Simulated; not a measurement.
# SnSeS: a two-dimensional strain map

The task, for SnSeS: map the energy over biaxial and axial strain.

Program: an electronic-structure code. Level of theory: DFT PBEsol, scalar-relativistic, plane waves, PAW. These are calculated values, not measurements.

### Step 1. The system as given

It takes space group P3m1 (No. 156, trigonal). The conventional cell has a = 3.760 Å, b = 3.760 Å, c = 6.364 Å, α = 90.00°, β = 90.00°, γ = 120.00°. Sn (site symmetry 3m) has 3 S at 2.61 Å and 3 Se at 2.69 Å as nearest neighbours. Se (site symmetry 3m) is surrounded by 3 Sn at 2.69 Å. Around S (site symmetry 3m) lie 3 Sn at 2.61 Å.

Structure file:

```cif
data_structure
_symmetry_space_group_name_H-M 'P 1'
_symmetry_Int_Tables_number 1
_cell_length_a 3.7602
_cell_length_b 3.7602
_cell_length_c 6.3640
_cell_angle_alpha 90.000
_cell_angle_beta 90.000
_cell_angle_gamma 120.000
_cell_volume 77.93
loop_
_atom_site_label
_atom_site_type_symbol
_atom_site_fract_x
_atom_site_fract_y
_atom_site_fract_z
_atom_site_occupancy
Sn1 Sn 0.33333 0.66667 0.00765 1
Se1 Se 0.00000 0.00000 0.75771 1
S1 S 0.66667 0.33333 0.23464 1
```

The structure comes from the Materials Project (structure only).

### Step 2. Probe: one point at the start

Contents of input.yaml:

```yaml
crystal:
  lattice:
    - [3.76020271, 0.0, 0.0]
    - [-1.880101355, 3.2564310702, 0.0]
    - [0.0, 0.0, 6.36402501]
  atoms:
    - { symbol: Sn, position: [0.33333333, 0.66666667, 0.00764606] }
    - { symbol: Se, position: [0.0, 0.0, 0.7577104] }
    - { symbol: S, position: [0.66666667, 0.33333333, 0.23464454] }
basis:
  ecutwfc: 420
kpoints:
  mp_grid: { grid: [6, 6, 4] }
hamiltonian:
  xc: pbesol
scf:
  occupations: { method: gaussian, width: 0.1 }
output:
  forces: true
  stress: true
  eigenvalues: true
```

What it wrote, cut to the lines that bear on the results:

```text
Warning: RAYON_NUM_THREADS=1 ignored (pool sized by the plan → 1); use --threads N
[...]
Pseudopotentials: kind: paw
Pseudopotential: Sn, paw, valence charge 14, recommended cutoff 420 eV (normal), Sn.paw
Pseudopotential: Se, paw, valence charge 16, recommended cutoff 420 eV (normal), Se.paw
Pseudopotential: S, paw, valence charge 6, recommended cutoff 420 eV (normal), S.paw
Functional definition: PBEsol
[...]
Crystal: 3 atoms, lattice volume = 77.926 Å³
Basis set: ecut = 420 eV, 1533 PW (Γ), exchange–correlation on 54×54×90 points (8 copies of the dense FFT grid, shifted against one another)
Bands: 22, of which v1, the nominal top of the filled ones, is band 18 counted from 1 (17 counted from 0)
Symmetry: 6 space group operations
Space group: P3m1 (ITA 156), of the structure as read, at distance tolerance 4.3e-5 Å
k-points: 24 of 144 (time reversal used)
[...]
SCF iter   1: F=—  HF=-12259.975915 eV  |F-HF|=—  |Δ(HF+E_count)|=         —  Δρ=3.80e-3  dr2=2.14e-2  ethr=1.77e-3  ⟨swp⟩=5.7  Hψ=2469  notcnv=0
[...]
SCF iter   7: F=-12259.968868 eV  HF=-12259.968868 eV  |F-HF|=6.55e-8  |Δ(HF+E_count)|=   7.35e-7  Δρ=5.82e-6  dr2=4.96e-8  ethr=2.78e-10  ⟨swp⟩=6.0  Hψ=2224  notcnv=0
[...]
SCF converged after 7 iterations
Free energy (F): -12259.968868 eV
[...]
E sigma→0 (E₀):  -12259.968868 eV
Fermi energy:    6.801966 eV
[...]
--- Forces (eV/Å), atoms counted from 1 ---
  atom   1  Sn    -0.00000000    -0.00000000    -0.01132298
  atom   2  Se     0.00000000    -0.00000000    -0.03385445
  atom   3  S      0.00000000     0.00000000     0.04521533
[...]
--- Stress (GPa, compression-positive) ---
       -0.929492       0.000000       0.000000
        0.000000      -0.929492       0.000000
       -0.000000       0.000000      -0.193572
  P = ⅓ Tr σ = -0.6842 GPa (-6.842 kbar)
--- Band table (eV; the first three rows and the last of 24) ---
  k-point 0: bands = ["-40.2593", "-40.2593", "-40.2378", "-40.2378", "-40.2290", "-14.7023", "-14.7023", "-14.6664", "-14.6472", "-14.6472", "-7.3603", "-5.6361", "0.6204", "5.4088", "5.4088", "6.0276", "6.2946", "6.2946", "7.6091", "9.5293", "11.1770", "11.1770"]
[...]
```

Wall time 6.3 s (1 thread of an Arm CPU, shared host); peak memory 0.36 GiB.

The cell is taken as given, not relaxed at this level.

### Step 3. The reference: the undisturbed cell on the scan's mesh

Contents of input.yaml:

```yaml
crystal:
  lattice:
    - [3.76020271, 0.0, 0.0]
    - [-1.880101355, 3.2564310702, 0.0]
    - [0.0, 0.0, 6.36402501]
  atoms:
    - { symbol: Sn, position: [0.3333333333, 0.6666666667, 0.00764606] }
    - { symbol: Se, position: [0.0, 0.0, 0.7577104] }
    - { symbol: S, position: [0.6666666667, 0.3333333333, 0.23464454] }
basis:
  ecutwfc: 420
kpoints:
  mp_grid: { grid: [9, 9, 4] }
hamiltonian:
  xc: pbesol
scf:
  occupations: { method: gaussian, width: 0.05 }
output:
  forces: true
  stress: true
  eigenvalues: true
```

What it wrote, cut to the lines that bear on the results:

```text
Warning: RAYON_NUM_THREADS=1 ignored (pool sized by the plan → 1); use --threads N
[...]
[... 5 set-up lines as earlier in the session ...]
[...]
Crystal: 3 atoms, lattice volume = 77.926 Å³
Basis set: ecut = 420 eV, 1533 PW (Γ), exchange–correlation on 54×54×90 points (8 copies of the dense FFT grid, shifted against one another)
Bands: 22, of which v1, the nominal top of the filled ones, is band 18 counted from 1 (17 counted from 0)
[... 2 set-up lines as earlier in the session ...]
k-points: 43 of 324 (time reversal used)
[...]
SCF iter   1: F=—  HF=-12259.985146 eV  |F-HF|=—  |Δ(HF+E_count)|=         —  Δρ=3.86e-3  dr2=2.18e-2  ethr=1.77e-3  ⟨swp⟩=6.1  Hψ=4665  notcnv=0
[...]
SCF iter   7: F=-12259.977988 eV  HF=-12259.977988 eV  |F-HF|=7.48e-8  |Δ(HF+E_count)|=   7.77e-7  Δρ=6.07e-6  dr2=5.08e-8  ethr=2.78e-10  ⟨swp⟩=6.0  Hψ=3997  notcnv=0
[...]
SCF converged after 7 iterations
Free energy (F): -12259.977988 eV
[...]
E sigma→0 (E₀):  -12259.977988 eV
Fermi energy:    6.817100 eV
[...]
--- Forces (eV/Å), atoms counted from 1 ---
  atom   1  Sn     0.00000000    -0.00000000    -0.00596712
  atom   2  Se     0.00000000    -0.00000000    -0.04511447
  atom   3  S      0.00000000     0.00000000     0.05111748
[...]
--- Stress (GPa, compression-positive) ---
       -1.016169      -0.000000      -0.000000
        0.000000      -1.016169       0.000000
       -0.000000       0.000000      -0.130850
  P = ⅓ Tr σ = -0.7211 GPa (-7.211 kbar)
--- Band table (eV; the first three rows and the last of 43) ---
[... band rows left out ...]
[...]
```

Run time: 9.4 s. Hardware: 1 thread of an Arm CPU, shared host; peak memory 0.39 GiB.

The reference gives a free energy of -12259.9780 eV, pressure -0.72 GPa, largest force 0.051 eV/Å and gap on the mesh 0.96 eV.

### Step 4. Next: a two-dimensional strain map

The cell is strained by p along both x and y and by q along z, with fractional coordinates fixed.

### Step 5. Point p = -0.080, q = -0.080

input.yaml: that of step 3 with these lines changed.

```diff
@@ -2,5 +2,5 @@
   lattice:
-    - [3.76020271, 0.0, 0.0]
-    - [-1.880101355, 3.2564310702, 0.0]
-    - [0.0, 0.0, 6.36402501]
+    - [3.4593864932, 0.0, 0.0]
+    - [-1.7296932466, 2.9959165846, 0.0]
+    - [0.0, 0.0, 5.8549030092]
   atoms:
```

What it wrote, cut to the lines that bear on the results:

```text
Warning: RAYON_NUM_THREADS=1 ignored (pool sized by the plan → 1); use --threads N
[...]
[... 5 set-up lines as earlier in the session ...]
[...]
Crystal: 3 atoms, lattice volume = 60.680 Å³
Basis set: ecut = 420 eV, 1153 PW (Γ), exchange–correlation on 48×48×80 points (8 copies of the dense FFT grid, shifted against one another)
Bands: 22, of which v1, the nominal top of the filled ones, is band 18 counted from 1 (17 counted from 0)
[... 1 set-up line as earlier in the session ...]
Space group: P3m1 (ITA 156), of the structure as read, at distance tolerance 3.9e-5 Å
k-points: 43 of 324 (time reversal used)
[...]
SCF iter   1: F=—  HF=-12258.812087 eV  |F-HF|=—  |Δ(HF+E_count)|=         —  Δρ=4.50e-3  dr2=1.57e-2  ethr=1.77e-3  ⟨swp⟩=6.3  Hψ=4986  notcnv=0
[...]
SCF iter   7: F=-12258.806081 eV  HF=-12258.806081 eV  |F-HF|=5.93e-9  |Δ(HF+E_count)|=   1.31e-7  Δρ=3.18e-6  dr2=7.42e-9  ethr=2.78e-10  ⟨swp⟩=5.3  Hψ=3573  notcnv=0
[...]
SCF converged after 7 iterations
Free energy (F): -12258.806081 eV
[...]
E sigma→0 (E₀):  -12258.806081 eV
Fermi energy:    10.682452 eV
[...]
--- Forces (eV/Å), atoms counted from 1 ---
  atom   1  Sn     0.00000000    -0.00000000     0.33340561
  atom   2  Se    -0.00000000    -0.00000000    -3.63425661
  atom   3  S      0.00000000     0.00000000     3.30085921
[...]
--- Stress (GPa, compression-positive) ---
       29.426176       0.000000       0.000000
        0.000000      29.426176       0.000000
        0.000000       0.000000      27.182748
  P = ⅓ Tr σ = 28.6784 GPa (286.784 kbar)
--- Band table (eV; the first three rows and the last of 43) ---
[... band rows left out ...]
[...]
```

Wall time 7.8 s (1 thread of an Arm CPU, shared host); peak memory 0.37 GiB.

### Step 6. p = -0.080, q = 0.000

input.yaml: that of step 5 with these lines changed.

```diff
@@ -4,3 +4,3 @@
     - [-1.7296932466, 2.9959165846, 0.0]
-    - [0.0, 0.0, 5.8549030092]
+    - [0.0, 0.0, 6.36402501]
   atoms:
```

What it wrote, cut to the lines that bear on the results:

```text
[...]
SCF converged after 7 iterations
Free energy (F): -12259.427054 eV
[...]
E sigma→0 (E₀):  -12259.427054 eV
Fermi energy:    9.506297 eV
[...]
--- Forces (eV/Å), atoms counted from 1 ---
  atom   1  Sn     0.00000000    -0.00000000     0.05235931
  atom   2  Se     0.00000000    -0.00000000    -1.51684373
  atom   3  S      0.00000000     0.00000000     1.46451736
[...]
--- Stress (GPa, compression-positive) ---
       18.628987       0.000000      -0.000000
        0.000000      18.628987       0.000000
        0.000000       0.000000      11.046252
  P = ⅓ Tr σ = 16.1014 GPa (161.014 kbar)
--- Band table (eV; the first three rows and the last of 43) ---
  k-point 0: bands = ["-38.0019", "-38.0019", "-38.0008", "-37.9908", "-37.9908", "-12.5766", "-12.5766", "-12.4936", "-12.4484", "-12.4484", "-6.4545", "-4.2897", "2.1479", "7.6570", "7.9020", "7.9020", "9.1266", "9.1266", "11.1612", "12.6353", "14.2609", "14.2609"]
[...]
```

Wall time 8.9 s (1 thread of an Arm CPU, shared host); peak memory 0.37 GiB.

### Step 7. At p = -0.080, q = 0.080

input.yaml: that of step 6 with these lines changed.

```diff
@@ -4,3 +4,3 @@
     - [-1.7296932466, 2.9959165846, 0.0]
-    - [0.0, 0.0, 6.36402501]
+    - [0.0, 0.0, 6.8731470108]
   atoms:
```

What it wrote, cut to the lines that bear on the results:

```text
[...]
SCF converged after 7 iterations
Free energy (F): -12259.568919 eV
[...]
E sigma→0 (E₀):  -12259.568544 eV
Entropy (-TS):   -0.000750 eV (-0.250 meV/atom)
Fermi energy:    8.453502 eV
[...]
--- Forces (eV/Å), atoms counted from 1 ---
  atom   1  Sn     0.00000000    -0.00000000    -0.06676096
  atom   2  Se     0.00000000    -0.00000000     0.21053478
  atom   3  S      0.00000000     0.00000000    -0.14377769
[...]
--- Stress (GPa, compression-positive) ---
       12.187142       0.000000       0.000000
        0.000000      12.187142       0.000000
        0.000000       0.000000      -1.784915
  P = ⅓ Tr σ = 7.5298 GPa (75.298 kbar)
--- Band table (eV; the first three rows and the last of 43) ---
  k-point 0: bands = ["-39.0892", "-39.0783", "-39.0783", "-39.0402", "-39.0402", "-13.5695", "-13.5695", "-13.4916", "-13.4479", "-13.4479", "-6.9501", "-5.2409", "0.9146", "6.0163", "7.1910", "7.1910", "8.4056", "8.4056", "9.6061", "11.9135", "13.4007", "13.4007"]
[...]
```

It took 8.4 s on 1 thread of an Arm CPU, shared host; peak memory 0.38 GiB.

### Step 8. p = 0.000, q = -0.080

input.yaml: that of step 7 with these lines changed.

```diff
@@ -2,5 +2,5 @@
   lattice:
-    - [3.4593864932, 0.0, 0.0]
-    - [-1.7296932466, 2.9959165846, 0.0]
-    - [0.0, 0.0, 6.8731470108]
+    - [3.76020271, 0.0, 0.0]
+    - [-1.880101355, 3.2564310702, 0.0]
+    - [0.0, 0.0, 5.8549030092]
   atoms:
```

What it wrote, cut to the lines that bear on the results:

```text
Warning: RAYON_NUM_THREADS=1 ignored (pool sized by the plan → 1); use --threads N
[...]
[... 5 set-up lines as earlier in the session ...]
[...]
Crystal: 3 atoms, lattice volume = 71.692 Å³
Basis set: ecut = 420 eV, 1411 PW (Γ), exchange–correlation on 54×54×80 points (8 copies of the dense FFT grid, shifted against one another)
Bands: 22, of which v1, the nominal top of the filled ones, is band 18 counted from 1 (17 counted from 0)
[... 1 set-up line as earlier in the session ...]
Space group: P3m1 (ITA 156), of the structure as read, at distance tolerance 4.2e-5 Å
k-points: 43 of 324 (time reversal used)
[...]
SCF iter   1: F=—  HF=-12259.829273 eV  |F-HF|=—  |Δ(HF+E_count)|=         —  Δρ=3.60e-3  dr2=1.38e-2  ethr=1.77e-3  ⟨swp⟩=6.2  Hψ=4754  notcnv=0
[...]
SCF iter   7: F=-12259.823553 eV  HF=-12259.823553 eV  |F-HF|=5.36e-8  |Δ(HF+E_count)|=   4.06e-7  Δρ=5.73e-6  dr2=3.89e-8  ethr=2.78e-10  ⟨swp⟩=6.1  Hψ=3964  notcnv=0
[...]
SCF converged after 7 iterations
Free energy (F): -12259.823553 eV
[...]
E sigma→0 (E₀):  -12259.823553 eV
Fermi energy:    8.094893 eV
[...]
--- Forces (eV/Å), atoms counted from 1 ---
  atom   1  Sn    -0.00000000     0.00000000     0.16952465
  atom   2  Se    -0.00000000     0.00000000    -1.38187844
  atom   3  S      0.00000000    -0.00000000     1.21237371
[...]
--- Stress (GPa, compression-positive) ---
        3.764413       0.000000       0.000000
        0.000000       3.764413       0.000000
        0.000000      -0.000000       8.273730
  P = ⅓ Tr σ = 5.2675 GPa (52.675 kbar)
--- Band table (eV; the first three rows and the last of 43) ---
[... band rows left out ...]
[...]
```

Run time: 8.5 s. Hardware: 1 thread of an Arm CPU, shared host; peak memory 0.38 GiB.

### Step 9. Point p = 0.000, q = 0.080

input.yaml: that of step 8 with these lines changed.

```diff
@@ -4,3 +4,3 @@
     - [-1.880101355, 3.2564310702, 0.0]
-    - [0.0, 0.0, 5.8549030092]
+    - [0.0, 0.0, 6.8731470108]
   atoms:
```

What it wrote, cut to the lines that bear on the results:

```text
Warning: RAYON_NUM_THREADS=1 ignored (pool sized by the plan → 1); use --threads N
[...]
[... 5 set-up lines as earlier in the session ...]
[...]
Crystal: 3 atoms, lattice volume = 84.161 Å³
Basis set: ecut = 420 eV, 1643 PW (Γ), exchange–correlation on 54×54×96 points (8 copies of the dense FFT grid, shifted against one another)
Bands: 22, of which v1, the nominal top of the filled ones, is band 18 counted from 1 (17 counted from 0)
[... 1 set-up line as earlier in the session ...]
Space group: P3m1 (ITA 156), of the structure as read, at distance tolerance 4.4e-5 Å
k-points: 43 of 324 (time reversal used)
[...]
SCF iter   1: F=—  HF=-12259.840518 eV  |F-HF|=—  |Δ(HF+E_count)|=         —  Δρ=4.11e-3  dr2=3.56e-2  ethr=1.77e-3  ⟨swp⟩=6.2  Hψ=4609  notcnv=0
[...]
SCF iter   7: F=-12259.831331 eV  HF=-12259.831331 eV  |F-HF|=8.18e-8  |Δ(HF+E_count)|=   8.81e-7  Δρ=5.88e-6  dr2=5.64e-8  ethr=2.78e-10  ⟨swp⟩=6.0  Hψ=4201  notcnv=0
[...]
SCF converged after 7 iterations
Free energy (F): -12259.831331 eV
[...]
E sigma→0 (E₀):  -12259.831331 eV
Fermi energy:    5.901480 eV
[...]
--- Forces (eV/Å), atoms counted from 1 ---
  atom   1  Sn    -0.00000000    -0.00000000    -0.09711177
  atom   2  Se     0.00000000    -0.00000000     1.10631214
  atom   3  S     -0.00000000     0.00000000    -1.00916309
[...]
--- Stress (GPa, compression-positive) ---
       -3.364227      -0.000000      -0.000000
       -0.000000      -3.364227       0.000000
       -0.000000       0.000000      -7.156529
  P = ⅓ Tr σ = -4.6283 GPa (-46.283 kbar)
--- Band table (eV; the first three rows and the last of 43) ---
[... band rows left out ...]
[...]
```

Run time: 8.5 s. Hardware: 1 thread of an Arm CPU, shared host; peak memory 0.35 GiB.

### Step 10. p = 0.080, q = -0.080

input.yaml: that of step 9 with these lines changed.

```diff
@@ -2,5 +2,5 @@
   lattice:
-    - [3.76020271, 0.0, 0.0]
-    - [-1.880101355, 3.2564310702, 0.0]
-    - [0.0, 0.0, 6.8731470108]
+    - [4.0610189268, 0.0, 0.0]
+    - [-2.0305094634, 3.5169455558, 0.0]
+    - [0.0, 0.0, 5.8549030092]
   atoms:
```

What it wrote, cut to the lines that bear on the results:

```text
[...]
SCF converged after 7 iterations
Free energy (F): -12259.611633 eV
[...]
E sigma→0 (E₀):  -12259.611611 eV
Entropy (-TS):   -0.000045 eV (-0.015 meV/atom)
Fermi energy:    5.989719 eV
[...]
--- Forces (eV/Å), atoms counted from 1 ---
  atom   1  Sn     0.00000000     0.00000000     0.04654578
  atom   2  Se     0.00000000    -0.00000000    -0.14595878
  atom   3  S      0.00000000     0.00000000     0.09946848
[...]
--- Stress (GPa, compression-positive) ---
       -7.654531       0.000000      -0.000000
        0.000000      -7.654531       0.000000
       -0.000000      -0.000000      -0.313311
  P = ⅓ Tr σ = -5.2075 GPa (-52.075 kbar)
--- Band table (eV; the first three rows and the last of 43) ---
  k-point 0: bands = ["-41.1643", "-41.1643", "-41.0999", "-41.0999", "-41.0774", "-15.5395", "-15.5390", "-15.5390", "-15.5055", "-15.5055", "-7.6042", "-5.8551", "0.3777", "4.2695", "4.2695", "4.8399", "4.8399", "5.6361", "6.0510", "7.8956", "9.7873", "9.7873"]
[...]
```

Wall time 8.6 s (1 thread of an Arm CPU, shared host); peak memory 0.39 GiB.

### Step 11. At p = 0.080, q = 0.000

input.yaml: that of step 10 with these lines changed.

```diff
@@ -4,3 +4,3 @@
     - [-2.0305094634, 3.5169455558, 0.0]
-    - [0.0, 0.0, 5.8549030092]
+    - [0.0, 0.0, 6.36402501]
   atoms:
```

What it wrote, cut to the lines that bear on the results:

```text
Warning: RAYON_NUM_THREADS=1 ignored (pool sized by the plan → 1); use --threads N
[...]
[... 5 set-up lines as earlier in the session ...]
[...]
Crystal: 3 atoms, lattice volume = 90.893 Å³
Basis set: ecut = 420 eV, 1773 PW (Γ), exchange–correlation on 60×60×90 points (8 copies of the dense FFT grid, shifted against one another)
Bands: 22, of which v1, the nominal top of the filled ones, is band 18 counted from 1 (17 counted from 0)
[... 1 set-up line as earlier in the session ...]
Space group: P3m1 (ITA 156), of the structure as read, at distance tolerance 4.5e-5 Å
k-points: 43 of 324 (time reversal used)
[...]
SCF iter   1: F=—  HF=-12259.507208 eV  |F-HF|=—  |Δ(HF+E_count)|=         —  Δρ=3.35e-3  dr2=2.25e-2  ethr=1.77e-3  ⟨swp⟩=6.4  Hψ=4662  notcnv=0
[...]
SCF iter   8: F=-12259.501218 eV  HF=-12259.501218 eV  |F-HF|=1.75e-8  |Δ(HF+E_count)|=   3.36e-7  Δρ=2.10e-6  dr2=5.47e-9  ethr=2.78e-10  ⟨swp⟩=5.5  Hψ=3673  notcnv=0
[...]
SCF converged after 8 iterations
Free energy (F): -12259.501218 eV
[...]
E sigma→0 (E₀):  -12259.501218 eV
Entropy (-TS):   -0.000000 eV (-0.000 meV/atom)
Fermi energy:    4.765752 eV
[...]
--- Forces (eV/Å), atoms counted from 1 ---
  atom   1  Sn     0.00000000    -0.00000000    -0.07120368
  atom   2  Se    -0.00000000    -0.00000000     0.70812551
  atom   3  S      0.00000000     0.00000000    -0.63692906
[...]
--- Stress (GPa, compression-positive) ---
       -9.364139       0.000000       0.000000
        0.000000      -9.364139       0.000000
        0.000000       0.000000      -4.483885
  P = ⅓ Tr σ = -7.7374 GPa (-77.374 kbar)
--- Band table (eV; the first three rows and the last of 43) ---
[... band rows left out ...]
[...]
```

Run time: 9 s. Hardware: 1 thread of an Arm CPU, shared host; peak memory 0.36 GiB.

### Step 12. Point p = 0.080, q = 0.080

input.yaml: that of step 11 with these lines changed.

```diff
@@ -4,3 +4,3 @@
     - [-2.0305094634, 3.5169455558, 0.0]
-    - [0.0, 0.0, 6.36402501]
+    - [0.0, 0.0, 6.8731470108]
   atoms:
```

What it wrote, cut to the lines that bear on the results:

```text
Warning: RAYON_NUM_THREADS=1 ignored (pool sized by the plan → 1); use --threads N
[...]
[... 5 set-up lines as earlier in the session ...]
[...]
Crystal: 3 atoms, lattice volume = 98.165 Å³
Basis set: ecut = 420 eV, 1919 PW (Γ), exchange–correlation on 60×60×96 points (8 copies of the dense FFT grid, shifted against one another)
Bands: 22, of which v1, the nominal top of the filled ones, is band 18 counted from 1 (17 counted from 0)
[... 1 set-up line as earlier in the session ...]
Space group: P3m1 (ITA 156), of the structure as read, at distance tolerance 4.6e-5 Å
k-points: 43 of 324 (time reversal used)
[...]
SCF iter   1: F=—  HF=-12259.218939 eV  |F-HF|=—  |Δ(HF+E_count)|=         —  Δρ=3.60e-3  dr2=3.72e-2  ethr=1.77e-3  ⟨swp⟩=6.3  Hψ=4626  notcnv=0
[...]
SCF iter   8: F=-12259.211081 eV  HF=-12259.211081 eV  |F-HF|=2.09e-8  |Δ(HF+E_count)|=   4.71e-7  Δρ=1.77e-6  dr2=5.29e-9  ethr=2.78e-10  ⟨swp⟩=5.5  Hψ=3668  notcnv=0
[...]
SCF converged after 8 iterations
Free energy (F): -12259.211081 eV
[...]
E sigma→0 (E₀):  -12259.211081 eV
Fermi energy:    3.924133 eV
[...]
--- Forces (eV/Å), atoms counted from 1 ---
  atom   1  Sn    -0.00000000     0.00000000    -0.12495753
  atom   2  Se     0.00000000    -0.00000000     1.46533240
  atom   3  S     -0.00000000     0.00000000    -1.34037651
[...]
--- Stress (GPa, compression-positive) ---
       -9.699768       0.000000      -0.000000
        0.000000      -9.699768       0.000000
       -0.000000       0.000000      -8.202728
  P = ⅓ Tr σ = -9.2008 GPa (-92.008 kbar)
--- Band table (eV; the first three rows and the last of 43) ---
[... band rows left out ...]
[...]
```

Run time: 10 s. Hardware: 1 thread of an Arm CPU, shared host; peak memory 0.36 GiB.

### Step 13. At p = -0.080, q = -0.040

input.yaml: that of step 12 with these lines changed.

```diff
@@ -2,5 +2,5 @@
   lattice:
-    - [4.0610189268, 0.0, 0.0]
-    - [-2.0305094634, 3.5169455558, 0.0]
-    - [0.0, 0.0, 6.8731470108]
+    - [3.4593864932, 0.0, 0.0]
+    - [-1.7296932466, 2.9959165846, 0.0]
+    - [0.0, 0.0, 6.1094640096]
   atoms:
```

What it wrote, cut to the lines that bear on the results:

```text
[...]
SCF converged after 7 iterations
Free energy (F): -12259.183014 eV
[...]
E sigma→0 (E₀):  -12259.183014 eV
Fermi energy:    10.084898 eV
[...]
--- Forces (eV/Å), atoms counted from 1 ---
  atom   1  Sn     0.00000000     0.00000000     0.17697536
  atom   2  Se     0.00000000    -0.00000000    -2.53940384
  atom   3  S      0.00000000     0.00000000     2.36245860
[...]
--- Stress (GPa, compression-positive) ---
       23.349260       0.000000       0.000000
       -0.000000      23.349260       0.000000
        0.000000       0.000000      18.724902
  P = ⅓ Tr σ = 21.8078 GPa (218.078 kbar)
--- Band table (eV; the first three rows and the last of 43) ---
  k-point 0: bands = ["-37.4100", "-37.4100", "-37.4011", "-37.4011", "-37.3965", "-12.0338", "-12.0338", "-11.9428", "-11.8938", "-11.8938", "-6.1613", "-3.7249", "2.8099", "8.3196", "8.3196", "8.5918", "9.5332", "9.5332", "11.9667", "13.0747", "14.7639", "14.7639"]
[...]
```

It took 7.7 s on 1 thread of an Arm CPU, shared host; peak memory 0.36 GiB.

[end of part 1 of 2]
